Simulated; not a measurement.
# HgTe: tests of the settings, part 2 of 4

The task, for HgTe: relax the cell with several choices of k mesh.

DFT r2SCAN, scalar-relativistic, plane waves, PAW.

### 4 Relaxing with k mesh 3×3×1

File input.yaml:

```yaml
crystal:
  lattice:
    - [4.6554375016, 0.0, 0.0]
    - [-2.3277187508, 4.0317271421, 0.0]
    - [0.0, 0.0, 10.42318864]
  atoms:
    - { symbol: Hg, position: [0.31614153, 0.31614153, 0.0] }
    - { symbol: Hg, position: [0.0, 0.68385847, 0.6666666667] }
    - { symbol: Hg, position: [0.68385847, 0.0, 0.3333333333] }
    - { symbol: Te, position: [0.48557095, 0.48557095, 0.5] }
    - { symbol: Te, position: [0.0, 0.51442905, 0.1666666667] }
    - { symbol: Te, position: [0.51442905, 0.0, 0.8333333333] }
basis:
  ecutwfc: 500
kpoints:
  mp_grid: { grid: [3, 3, 1] }
hamiltonian:
  xc: r2scan
scf:
  occupations: { method: gaussian, width: 0.02 }
output:
  forces: true
  stress: true
  eigenvalues: true
relax:
  adjacent_minimum: "off"
  f_tol: 0.01
  max_steps: 60
  cell: { stress_tol: 0.05 }
```

Command:

```console
dft run input.yaml --threads 1 --pin off --max-ram 2560MiB --backend cpu --events-out ev --progress --plain --runs-dir out
```

Standard output:

```text
Warning: RAYON_NUM_THREADS=1 ignored (pool sized by the plan → 1); use --threads N
[... 10 set-up lines as earlier in the session ...]
Crystal: 6 atoms, lattice volume = 195.638 Å³
Basis set: ecut = 500 eV, 4977 PW (Γ), exchange–correlation on 144×144×320 points (64 copies of the dense FFT grid, shifted against one another)
Bands: 65, of which v1, the nominal top of the filled ones, is band 54 counted from 1 (53 counted from 0)
[... 2 set-up lines as earlier in the session ...]
k-points: 3 of 9 (time reversal used)
[... 10 set-up lines as earlier in the session ...]
SCF iter   1: F=—  HF=-62468.686127 eV  |F-HF|=—  |Δ(HF+E_count)|=         —  Δρ=6.56e-3  dr2=6.26e-2  dr2_τ=4.64e-2  ethr=1.77e-3  ⟨swp⟩=7.0  Hψ=791  notcnv=0  defer=2
preconditioner: auto → Resta (q_TF=auto, 2.471 Å⁻¹)  ε∞=4.4  [insulator: Δε(μ)=1.035 eV  Ē_g=10.654 eV  σ=0.020 eV  W_gap=1.00  n_scr=50 (ndim 8)  ℏωp=19.5 eV  f_vac=0.071  D(μ)=0.00/eV (n_scr^D=0)  ε∞_Penn≈4.4]
SCF iter   2: F=—  HF=-62468.693474 eV  |F-HF|=—  |Δ(HF+E_count)|=   7.35e-3  Δρ=3.23e-3  dr2=1.35e-2  dr2_τ=2.03e-3  ethr=5.80e-5  ⟨swp⟩=3.0  Hψ=333  notcnv=0  defer=11
SCF iter   3: F=—  HF=-62468.695521 eV  |F-HF|=—  |Δ(HF+E_count)|=   2.05e-3  Δρ=8.66e-4  dr2=1.59e-3  dr2_τ=5.49e-5  ethr=1.25e-5  ⟨swp⟩=3.0  Hψ=287  notcnv=0  defer=11
SCF iter   4: F=—  HF=-62468.695783 eV  |F-HF|=—  |Δ(HF+E_count)|=   2.61e-4  Δρ=1.67e-4  dr2=3.09e-5  dr2_τ=4.64e-6  ethr=1.47e-6  ⟨swp⟩=2.0  Hψ=265  notcnv=0  defer=11
SCF iter   5: F=—  HF=-62468.695743 eV  |F-HF|=—  |Δ(HF+E_count)|=   3.98e-5  Δρ=5.15e-5  dr2=5.17e-6  dr2_τ=2.38e-7  ethr=2.86e-8  ⟨swp⟩=2.0  Hψ=310  notcnv=0  defer=11
SCF iter   6: F=—  HF=-62468.695746 eV  |F-HF|=—  |Δ(HF+E_count)|=   3.63e-6  Δρ=1.15e-5  dr2=3.24e-7  dr2_τ=1.92e-8  ethr=4.79e-9  ⟨swp⟩=2.0  Hψ=310  notcnv=0  defer=11
SCF iter   7: F=-62468.695747 eV  HF=-62468.695747 eV  |F-HF|=1.10e-8  |Δ(HF+E_count)|=   2.23e-7  Δρ=3.34e-6  dr2=2.48e-8  dr2_τ=1.57e-9  ethr=9.26e-11  ⟨swp⟩=11.3  Hψ=876  notcnv=0
SCF 1 converged in 7 iterations: F = -62468.695747 eV  dr2 = 2.48e-8
relax step   1: F+E_penalty+E_count = -62468.69574673 eV  Δ(F+E_penalty+E_count) = +0.000e0 eV  max|allowed force component| = 5.666e-2 eV/Å  Δτ_max = 0.0000 Å  P = +0.358 GPa  Ω = 195.638 Å³  (7 SCF iters, dr2 threshold 1.00e-7 eV, accepted)
Crystal: 6 atoms, lattice volume = 202.862 Å³
Basis set: ecut = 500 eV, 5155 PW (Γ), exchange–correlation on 144×144×320 points (64 copies of the dense FFT grid, shifted against one another)
Initial density: handed on by an earlier stage of this run
Initial wavefunctions: those handed on with the density
iter 1 solved again at ethr=1.24e-5 eV; its pass at ethr=3.10e-3 eV (dr2=1.34e-2 eV) is discarded
SCF iter   1: F=—  HF=-62468.295625 eV  |F-HF|=—  |Δ(HF+E_count)|=         —  Δρ=2.91e-3  dr2=1.46e-2  dr2_τ=5.84e-1  ethr=1.24e-5  ⟨swp⟩=3.3  Hψ=975  notcnv=0
preconditioner: auto → Resta (q_TF=auto, 2.456 Å⁻¹)  ε∞=4.3  [insulator: Δε(μ)=1.075 eV  Ē_g=10.490 eV  σ=0.020 eV  W_gap=1.00  n_scr=50 (ndim 8)  ℏωp=19.2 eV  f_vac=0.092  D(μ)=0.00/eV (n_scr^D=0)  ε∞_Penn≈4.3]
SCF iter   2: F=—  HF=-62468.717547 eV  |F-HF|=—  |Δ(HF+E_count)|=   4.22e-1  Δρ=1.64e-3  dr2=3.84e-3  dr2_τ=5.07e-4  ethr=1.24e-5  ⟨swp⟩=3.7  Hψ=456  notcnv=0
SCF iter   3: F=—  HF=-62468.717729 eV  |F-HF|=—  |Δ(HF+E_count)|=   1.82e-4  Δρ=1.09e-3  dr2=1.65e-3  dr2_τ=7.36e-5  ethr=3.56e-6  ⟨swp⟩=1.0  Hψ=195  notcnv=0
SCF iter   4: F=—  HF=-62468.718246 eV  |F-HF|=—  |Δ(HF+E_count)|=   5.17e-4  Δρ=1.62e-4  dr2=6.43e-5  dr2_τ=1.13e-5  ethr=1.53e-6  ⟨swp⟩=2.0  Hψ=276  notcnv=0
SCF iter   5: F=—  HF=-62468.718145 eV  |F-HF|=—  |Δ(HF+E_count)|=   1.01e-4  Δρ=1.00e-4  dr2=2.17e-5  dr2_τ=5.78e-7  ethr=5.96e-8  ⟨swp⟩=2.0  Hψ=276  notcnv=0
SCF iter   6: F=—  HF=-62468.718147 eV  |F-HF|=—  |Δ(HF+E_count)|=   2.21e-6  Δρ=3.62e-5  dr2=3.31e-6  dr2_τ=9.74e-8  ethr=2.01e-8  ⟨swp⟩=2.0  Hψ=253  notcnv=0
SCF iter   7: F=-62468.718147 eV  HF=-62468.718147 eV  |F-HF|=8.97e-8  |Δ(HF+E_count)|=   1.20e-7  Δρ=1.20e-5  dr2=3.46e-7  dr2_τ=7.49e-9  ethr=5.56e-10  ⟨swp⟩=4.0  Hψ=771  notcnv=0
SCF 2 converged in 7 iterations: F = -62468.718147 eV  dr2 = 3.46e-7
relax step   2: F+E_penalty+E_count = -62468.71814698 eV  Δ(F+E_penalty+E_count) = -2.240e-2 eV  max|allowed force component| = 8.272e-2 eV/Å  Δτ_max = 0.0563 Å  P = -0.103 GPa  Ω = 202.862 Å³  energy of the carried Pulay correction = -1.544e-3 eV  (7 SCF iters, dr2 threshold 6.00e-7 eV, accepted)
Crystal: 6 atoms, lattice volume = 204.236 Å³
Basis set: ecut = 500 eV, 5215 PW (Γ), exchange–correlation on 144×144×320 points (64 copies of the dense FFT grid, shifted against one another)
iter 1 solved again at ethr=2.18e-5 eV; its pass at ethr=3.10e-3 eV (dr2=2.35e-2 eV) is discarded
SCF iter   1: F=—  HF=-62467.783728 eV  |F-HF|=—  |Δ(HF+E_count)|=         —  Δρ=4.57e-3  dr2=2.08e-2  dr2_τ=2.44e0  ethr=2.18e-5  ⟨swp⟩=3.3  Hψ=957  notcnv=0
preconditioner: auto → Resta (q_TF=auto, 2.453 Å⁻¹)  ε∞=4.3  [insulator: Δε(μ)=1.232 eV  Ē_g=10.492 eV  σ=0.020 eV  W_gap=1.00  n_scr=50 (ndim 8)  ℏωp=19.1 eV  f_vac=0.094  D(μ)=0.00/eV (n_scr^D=0)  ε∞_Penn≈4.3]
SCF iter   2: F=—  HF=-62468.731926 eV  |F-HF|=—  |Δ(HF+E_count)|=   9.48e-1  Δρ=2.07e-3  dr2=1.02e-2  dr2_τ=1.43e-3  ethr=1.92e-5  ⟨swp⟩=4.0  Hψ=486  notcnv=0
SCF iter   3: F=—  HF=-62468.730931 eV  |F-HF|=—  |Δ(HF+E_count)|=   9.96e-4  Δρ=1.49e-3  dr2=4.92e-3  dr2_τ=2.09e-4  ethr=9.41e-6  ⟨swp⟩=1.0  Hψ=195  notcnv=0
SCF iter   4: F=—  HF=-62468.730902 eV  |F-HF|=—  |Δ(HF+E_count)|=   2.89e-5  Δρ=5.94e-4  dr2=4.62e-4  dr2_τ=5.95e-5  ethr=4.55e-6  ⟨swp⟩=2.0  Hψ=266  notcnv=0
SCF iter   5: F=—  HF=-62468.731096 eV  |F-HF|=—  |Δ(HF+E_count)|=   1.94e-4  Δρ=2.63e-4  dr2=1.42e-4  dr2_τ=5.52e-6  ethr=4.28e-7  ⟨swp⟩=2.0  Hψ=339  notcnv=0
SCF iter   6: F=—  HF=-62468.731062 eV  |F-HF|=—  |Δ(HF+E_count)|=   3.41e-5  Δρ=1.30e-4  dr2=4.06e-5  dr2_τ=6.78e-7  ethr=1.32e-7  ⟨swp⟩=1.7  Hψ=243  notcnv=0
SCF iter   7: F=—  HF=-62468.731057 eV  |F-HF|=—  |Δ(HF+E_count)|=   4.95e-6  Δρ=4.99e-5  dr2=6.62e-6  dr2_τ=9.60e-8  ethr=3.76e-8  ⟨swp⟩=2.3  Hψ=302  notcnv=0
SCF iter   8: F=—  HF=-62468.731055 eV  |F-HF|=—  |Δ(HF+E_count)|=   1.16e-6  Δρ=1.79e-5  dr2=9.09e-7  dr2_τ=1.06e-8  ethr=6.13e-9  ⟨swp⟩=2.0  Hψ=235  notcnv=0
SCF iter   9: F=-62468.731055 eV  HF=-62468.731055 eV  |F-HF|=6.34e-8  |Δ(HF+E_count)|=   1.50e-7  Δρ=6.90e-6  dr2=1.35e-7  dr2_τ=2.15e-9  ethr=3.96e-10  ⟨swp⟩=5.0  Hψ=634  notcnv=0
SCF 3 converged in 9 iterations: F = -62468.731055 eV  dr2 = 1.35e-7
relax step   3: F+E_penalty+E_count = -62468.73105524 eV  Δ(F+E_penalty+E_count) = -1.291e-2 eV  max|allowed force component| = 2.593e-2 eV/Å  Δτ_max = 0.0663 Å  P = +0.128 GPa  Ω = 204.236 Å³  energy of the carried Pulay correction = -1.832e-3 eV  (9 SCF iters, dr2 threshold 4.28e-7 eV, accepted)
Crystal: 6 atoms, lattice volume = 207.035 Å³
Basis set: ecut = 500 eV, 5263 PW (Γ), exchange–correlation on 144×144×320 points (64 copies of the dense FFT grid, shifted against one another)
iter 1 solved again at ethr=1.06e-5 eV; its pass at ethr=3.10e-3 eV (dr2=1.15e-2 eV) is discarded
SCF iter   1: F=—  HF=-62468.259235 eV  |F-HF|=—  |Δ(HF+E_count)|=         —  Δρ=3.06e-3  dr2=1.06e-2  dr2_τ=1.03e0  ethr=1.06e-5  ⟨swp⟩=2.3  Hψ=1033  notcnv=0
preconditioner: auto → Resta (q_TF=auto, 2.448 Å⁻¹)  ε∞=4.3  [insulator: Δε(μ)=1.282 eV  Ē_g=10.451 eV  σ=0.020 eV  W_gap=1.00  n_scr=50 (ndim 8)  ℏωp=19.0 eV  f_vac=0.100  D(μ)=0.00/eV (n_scr^D=0)  ε∞_Penn≈4.3]
SCF iter   2: F=—  HF=-62468.732387 eV  |F-HF|=—  |Δ(HF+E_count)|=   4.73e-1  Δρ=1.43e-3  dr2=5.62e-3  dr2_τ=7.35e-4  ethr=9.83e-6  ⟨swp⟩=3.3  Hψ=469  notcnv=0
SCF iter   3: F=—  HF=-62468.731763 eV  |F-HF|=—  |Δ(HF+E_count)|=   6.24e-4  Δρ=1.05e-3  dr2=2.81e-3  dr2_τ=1.05e-4  ethr=5.20e-6  ⟨swp⟩=1.0  Hψ=195  notcnv=0
SCF iter   4: F=—  HF=-62468.731591 eV  |F-HF|=—  |Δ(HF+E_count)|=   1.73e-4  Δρ=4.84e-4  dr2=3.00e-4  dr2_τ=3.73e-5  ethr=2.61e-6  ⟨swp⟩=2.0  Hψ=266  notcnv=0
SCF iter   5: F=—  HF=-62468.731712 eV  |F-HF|=—  |Δ(HF+E_count)|=   1.21e-4  Δρ=2.87e-4  dr2=2.00e-4  dr2_τ=4.97e-6  ethr=2.78e-7  ⟨swp⟩=2.0  Hψ=339  notcnv=0
SCF iter   6: F=—  HF=-62468.731688 eV  |F-HF|=—  |Δ(HF+E_count)|=   2.36e-5  Δρ=1.58e-4  dr2=6.84e-5  dr2_τ=9.16e-7  ethr=1.85e-7  ⟨swp⟩=1.0  Hψ=195  notcnv=0
SCF iter   7: F=—  HF=-62468.731705 eV  |F-HF|=—  |Δ(HF+E_count)|=   1.67e-5  Δρ=6.00e-5  dr2=1.03e-5  dr2_τ=1.19e-7  ethr=6.33e-8  ⟨swp⟩=2.0  Hψ=229  notcnv=0
SCF iter   8: F=—  HF=-62468.731626 eV  |F-HF|=—  |Δ(HF+E_count)|=   7.88e-5  Δρ=2.28e-5  dr2=1.59e-6  dr2_τ=1.83e-8  ethr=9.53e-9  ⟨swp⟩=2.0  Hψ=247  notcnv=0
SCF iter   9: F=—  HF=-62468.731626 eV  |F-HF|=—  |Δ(HF+E_count)|=   2.75e-7  Δρ=9.86e-6  dr2=2.96e-7  dr2_τ=4.35e-9  ethr=1.48e-9  ⟨swp⟩=3.0  Hψ=344  notcnv=0
SCF iter  10: F=-62468.731626 eV  HF=-62468.731626 eV  |F-HF|=2.98e-10  |Δ(HF+E_count)|=   7.01e-8  Δρ=4.71e-7  dr2=6.35e-10  dr2_τ=4.76e-11  ethr=6.06e-11  ⟨swp⟩=3.0  Hψ=780  notcnv=0
SCF 4 converged in 10 iterations: F = -62468.731626 eV  dr2 = 6.35e-10
relax step   4: F+E_penalty+E_count = -62468.73162594 eV  Δ(F+E_penalty+E_count) = -5.707e-4 eV  max|allowed force component| = 7.449e-2 eV/Å  Δτ_max = 0.0425 Å  P = -0.196 GPa  Ω = 207.035 Å³  energy of the carried Pulay correction = -2.411e-3 eV  (10 SCF iters, dr2 threshold 6.55e-8 eV, accepted)
Crystal: 6 atoms, lattice volume = 207.107 Å³
iter 1 solved again at ethr=3.58e-7 eV; its pass at ethr=3.10e-3 eV (dr2=3.86e-4 eV) is discarded
SCF iter   1: F=—  HF=-62468.723129 eV  |F-HF|=—  |Δ(HF+E_count)|=         —  Δρ=5.13e-4  dr2=4.52e-4  dr2_τ=1.85e-2  ethr=3.58e-7  ⟨swp⟩=3.0  Hψ=791  notcnv=0
preconditioner: auto → Resta (q_TF=auto, 2.448 Å⁻¹)  ε∞=4.3  [insulator: Δε(μ)=1.282 eV  Ē_g=10.471 eV  σ=0.020 eV  W_gap=1.00  n_scr=50 (ndim 8)  ℏωp=19.0 eV  f_vac=0.101  D(μ)=0.00/eV (n_scr^D=0)  ε∞_Penn≈4.3]
SCF iter   2: F=—  HF=-62468.733012 eV  |F-HF|=—  |Δ(HF+E_count)|=   9.88e-3  Δρ=2.77e-4  dr2=9.79e-5  dr2_τ=1.52e-5  ethr=3.58e-7  ⟨swp⟩=3.0  Hψ=398  notcnv=0
SCF iter   3: F=—  HF=-62468.732919 eV  |F-HF|=—  |Δ(HF+E_count)|=   9.30e-5  Δρ=1.63e-4  dr2=3.19e-5  dr2_τ=1.92e-6  ethr=9.07e-8  ⟨swp⟩=2.0  Hψ=207  notcnv=0
SCF iter   4: F=—  HF=-62468.732935 eV  |F-HF|=—  |Δ(HF+E_count)|=   1.60e-5  Δρ=2.17e-5  dr2=1.03e-6  dr2_τ=1.22e-7  ethr=2.95e-8  ⟨swp⟩=2.0  Hψ=276  notcnv=0
SCF iter   5: F=-62468.732936 eV  HF=-62468.732936 eV  |F-HF|=3.65e-8  |Δ(HF+E_count)|=   5.52e-7  Δρ=6.57e-6  dr2=1.13e-7  dr2_τ=7.87e-9  ethr=3.21e-10  ⟨swp⟩=7.7  Hψ=822  notcnv=0
SCF 5 converged in 5 iterations: F = -62468.732936 eV  dr2 = 1.13e-7
relax step   5: F+E_penalty+E_count = -62468.73293601 eV  Δ(F+E_penalty+E_count) = -1.310e-3 eV  max|allowed force component| = 9.848e-4 eV/Å  Δτ_max = 0.0118 Å  P = +0.011 GPa  Ω = 207.107 Å³  energy of the carried Pulay correction = -2.426e-3 eV  (5 SCF iters, dr2 threshold 3.47e-7 eV, accepted)
Basis set: ecut = 500 eV, 5263 PW (Γ), exchange–correlation on 144×144×300 points (64 copies of the dense FFT grid, shifted against one another)
Initial wavefunctions: pseudopotential atomic-orbital guess (no wavefunctions were taken with the density)
iter 1 solved again at ethr=5.72e-7 eV; its pass at ethr=3.10e-3 eV (dr2=6.18e-4 eV) is discarded
SCF iter   1: F=—  HF=-62468.729914 eV  |F-HF|=—  |Δ(HF+E_count)|=         —  Δρ=4.80e-4  dr2=1.32e-5  dr2_τ=4.53e-5  ethr=5.72e-7  ⟨swp⟩=4.3  Hψ=1292  notcnv=0
preconditioner: auto → Resta (q_TF=auto, 2.448 Å⁻¹)  ε∞=4.3  [insulator: Δε(μ)=1.283 eV  Ē_g=10.474 eV  σ=0.020 eV  W_gap=1.00  n_scr=50 (ndim 8)  ℏωp=19.0 eV  f_vac=0.101  D(μ)=0.00/eV (n_scr^D=0)  ε∞_Penn≈4.3]
SCF iter   2: F=—  HF=-62468.735172 eV  |F-HF|=—  |Δ(HF+E_count)|=   5.26e-3  Δρ=2.43e-4  dr2=3.28e-6  dr2_τ=7.24e-5  ethr=1.23e-8  ⟨swp⟩=2.0  Hψ=293  notcnv=0
SCF iter   3: F=—  HF=-62468.736110 eV  |F-HF|=—  |Δ(HF+E_count)|=   9.37e-4  Δρ=9.19e-6  dr2=3.22e-8  dr2_τ=7.78e-8  ethr=3.03e-9  ⟨swp⟩=2.0  Hψ=339  notcnv=0
SCF iter   4: F=—  HF=-62468.736111 eV  |F-HF|=—  |Δ(HF+E_count)|=   1.01e-6  Δρ=1.74e-6  dr2=3.09e-9  dr2_τ=1.31e-9  ethr=2.98e-11  ⟨swp⟩=3.0  Hψ=281  notcnv=0
SCF iter   5: F=—  HF=-62468.736111 eV  |F-HF|=—  |Δ(HF+E_count)|=   1.21e-8  Δρ=3.17e-7  dr2=3.16e-10  dr2_τ=1.48e-11  ethr=2.86e-12  ⟨swp⟩=2.0  Hψ=276  notcnv=0
SCF iter   6: F=-62468.736111 eV  HF=-62468.736111 eV  |F-HF|=0.00e0  |Δ(HF+E_count)|=  2.91e-10  Δρ=1.05e-7  dr2=3.59e-11  dr2_τ=8.80e-13  ethr=1.00e-12  ⟨swp⟩=5.7  Hψ=733  notcnv=0
SCF 6 converged in 6 iterations: F = -62468.736111 eV  dr2 = 3.59e-11
relax step   6: F+E_penalty+E_count = -62468.73611060 eV  Δ(F+E_penalty+E_count) = -3.175e-3 eV  max|allowed force component| = 1.209e-3 eV/Å  Δτ_max = 0.0000 Å  P = +0.022 GPa  Ω = 207.107 Å³  stress off target by 4.96e-2 GPa  SCF on the basis re-selected at this cell (its energy is not comparable with the rows above)  (6 SCF iters)
basis re-selected at this cell: Δ(F+E_penalty+E_count) = -3.175e-3 eV, ΔP = +0.011 GPa vs the last step (what re-selecting the basis moved, of the pressure what is left beyond the Pulay correction that the steps carried, after the strain that the cell walked since its last selection, with what the two solves' SCF thresholds leave and, on support functions, any second-order correction that the steps lacked; it is no measure of the basis error at this ecutwfc). The dense FFT grid was sized anew with the basis: this SCF ran on 36×36×75 points, the steps before it on 36×36×80, so part of this shift can come from that change (see relax.cell in the input reference). This SCF's stress stands 4.96e-2 GPa from its target on what of the cell is left free (relax.cell.stress_tol is 5.00e-2 GPa) and its largest allowed force component is 1.21e-3 eV/Å (relax.f_tol is 1.00e-2 eV/Å): within both
SCF converged after 6 iterations
Free energy (F): -62468.736111 eV
Harris-Foulkes:  -62468.736111 eV  (|F-HF|=0.00e0)
Internal energy: -62468.736111 eV  (E = F + TS)
E sigma→0 (E₀):  -62468.736111 eV
Fermi energy:    8.496218 eV
--- Per-component energies (eV) ---
  E_band       = -2441.505482
  E_kinetic    = 2350.109108
  E_local      = -14001.761923  (includes V_loc(G=0)·N_el)
  E_nonlocal   = -708.578893
  E_hartree    = 6798.680752
  E_xc         = -967.909485
  E_vxc        = -1201.817191  (∫ρ·V_xc dr)
  E_paw        = -43974.663797  (= ΣΔE_a)
  E_vpaw       = -2557.846790  (= ΣTr[D̂ρ^β])
  E_aug_tail   = 0.001048  (compensation charges beyond the density's cutoff)
  E_vtau       = 81.027606  (kinetic-family band-sum trace: ∫τ·v_τ [+ j·A + Jᵃ·Aᵃ] dr)
  E_ewald      = -11965.020704
  E_core_change = 0.407783  (= ΣΔE_core)
  E_smearing   = -0.000000  (= −TS)
  E_closure    = -0.000000  (closes the sum)
  Σ components = -62468.736111   (vs F -62468.736111, Δ=0.00e0)
--- Forces (eV/Å), atoms counted from 1 ---
  atom   1  Hg    -0.00025009    -0.00043318    -0.00000000
  atom   2  Hg    -0.00025009     0.00043318     0.00000000
  atom   3  Hg     0.00050019     0.00000000     0.00000000
  atom   4  Te     0.00060426     0.00104661     0.00000000
  atom   5  Te     0.00060426    -0.00104661    -0.00000000
  atom   6  Te    -0.00120852    -0.00000000     0.00000000
  max |Σ_I F_I| component: 4.51e-17 eV/Å
--- Stress (GPa, compression-positive) ---
        0.007650      -0.000000       0.000000
        0.000000       0.007650       0.000000
        0.000000       0.000000       0.049587
  P = ⅓ Tr σ = 0.0216 GPa (0.216 kbar)
--- Band table (eV) ---
  k-point 0: bands = ["-109.0863", "-109.0863", "-109.0863", "-57.0199", "-57.0199", "-57.0197", "-56.8756", "-56.8755", "-56.8755", "-56.8656", "-56.8656", "-56.8655", "-29.2747", "-29.2747", "-29.2730", "-29.2628", "-29.2626", "-29.2626", "-29.1348", "-29.1348", "-29.1346", "-29.0934", "-29.0932", "-29.0932", "-29.0691", "-29.0691", "-29.0689", "-4.0652", "-3.1528", "-3.1528", "0.5355", "0.5355", "0.8180", "0.8202", "0.8202", "0.9556", "1.0466", "1.0502", "1.0502", "1.2279", "1.2279", "1.2742", "1.2742", "1.2841", "1.3101", "3.6831", "3.6831", "6.0077", "6.3318", "6.6231", "6.6231", "7.7645", "7.7645", "7.8549", "9.1376", "10.5030", "10.5030", "11.2693", "11.2693", "12.0303", "12.8079", "12.8079", "13.5281", "15.0674", "15.5015"]
  k-point 1: bands = ["-109.0863", "-109.0863", "-109.0863", "-57.0199", "-57.0199", "-57.0197", "-56.8756", "-56.8756", "-56.8755", "-56.8656", "-56.8656", "-56.8655", "-29.2750", "-29.2747", "-29.2726", "-29.2628", "-29.2626", "-29.2625", "-29.1347", "-29.1347", "-29.1346", "-29.0933", "-29.0932", "-29.0931", "-29.0696", "-29.0690", "-29.0685", "-3.6996", "-3.1720", "-3.0357", "0.5061", "0.5446", "0.8155", "0.9009", "0.9597", "0.9718", "1.0874", "1.0917", "1.1380", "1.2390", "1.2568", "1.3001", "1.3155", "1.3421", "1.4757", "3.3695", "3.6086", "4.3477", "5.4446", "5.9560", "6.2208", "6.6315", "7.1313", "7.4081", "9.7551", "10.2845", "10.3793", "10.9728", "12.5809", "12.8026", "13.2646", "13.7132", "14.2508", "14.5899", "15.3276"]
  k-point 2: bands = ["-109.0863", "-109.0863", "-109.0863", "-57.0199", "-57.0199", "-57.0197", "-56.8756", "-56.8756", "-56.8756", "-56.8656", "-56.8656", "-56.8656", "-29.2750", "-29.2750", "-29.2724", "-29.2628", "-29.2625", "-29.2625", "-29.1347", "-29.1346", "-29.1346", "-29.0932", "-29.0932", "-29.0931", "-29.0698", "-29.0686", "-29.0686", "-3.4467", "-3.1089", "-3.1089", "0.5286", "0.5286", "0.9020", "0.9020", "0.9567", "1.0031", "1.1028", "1.1028", "1.2611", "1.2611", "1.2735", "1.3078", "1.3268", "1.3268", "1.6406", "3.5049", "3.5397", "3.5397", "4.8204", "5.4445", "5.4445", "6.8892", "7.1486", "7.1486", "9.5466", "9.9984", "9.9984", "12.9928", "13.0056", "13.0056", "13.7082", "13.7082", "13.8058", "15.4336", "15.4336"]
--- Relaxed structure (5 steps of the walk, 5 accepted, 1 SCFs on fresh bases) ---
  F+E_penalty+E_count = -62468.73611060 eV   max|allowed force component| = 1.209e-3 eV/Å   (the final SCF, on the basis selected at the relaxed cell)
  cell:  # Å, volume = 207.1066 Å³
    - [4.823275372145119, 0.0, 1.3298679344510722e-17]
    - [-2.4116376860725595, 4.177079001725516, -6.649339672255365e-18]
    - [2.9774783449106187e-17, -9.221305394331528e-33, 10.279668866328116]
  atoms:
    - { symbol: Hg, position: [0.28645358215419625, 0.28645358215419625, -8.499427697249833e-19] }
    - { symbol: Hg, position: [-4.115430719003167e-18, 0.7135464178458037, 0.6666666666666666] }
    - { symbol: Hg, position: [0.7135464178458037, -1.8258508010120146e-33, 0.3333333333333333] }
    - { symbol: Te, position: [0.5043928794813739, 0.5043928794813739, 0.5] }
    - { symbol: Te, position: [-5.654000891100862e-17, 0.49560712051862627, 0.16666666666666666] }
    - { symbol: Te, position: [0.4956071205186264, -1.6984658614065262e-33, 0.8333333333333331] }
```

Wall time 63 s (1 thread of Oxide Virtual Turin-like (Zen 5), shared host); peak memory 0.86 GiB.

Relaxation path:

| step | E - E(step 1) (eV/cell) | largest force component (eV/Å) | pressure (GPa) | volume (Å³) |
| --- | --- | --- | --- | --- |
| 1 | 0.0000 | 0.0567 | 0.36 | 195.64 |
| 2 | -0.0224 | 0.0827 | -0.10 | 202.86 |
| 3 | -0.0353 | 0.0259 | 0.13 | 204.24 |
| 4 | -0.0359 | 0.0745 | -0.20 | 207.03 |
| 5 | -0.0372 | 0.0010 | 0.01 | 207.11 |
| 6 | -0.0404 | 0.0012 | 0.02 | 207.11 |

Step 1 is the start. Step 6 repeats the geometry before it on a plane-wave basis chosen anew for that cell, so its energy need not be comparable with the rows above.

|  | before | after | change |
| --- | --- | --- | --- |
| a (Å) | 4.655 | 4.823 | +3.6 % |
| b (Å) | 4.655 | 4.823 | +3.6 % |
| c (Å) | 10.423 | 10.280 | -1.4 % |
| volume (Å³/atom) | 32.61 | 34.52 | +5.9 % |
| shortest distance (Å) | 2.719 | 2.694 | -0.9 % |
| space group (0.01 Å) | P3_121 | P3_121 | same |

Forces and stress were held to the start's 6 operations: a distortion of lower symmetry was not tested.

This run gives -10411.4560 eV/atom at zero smearing, volume 34.52 Å³/atom and a gap of 1.28 eV on the mesh.

(Part 2 of 4 ends here.)
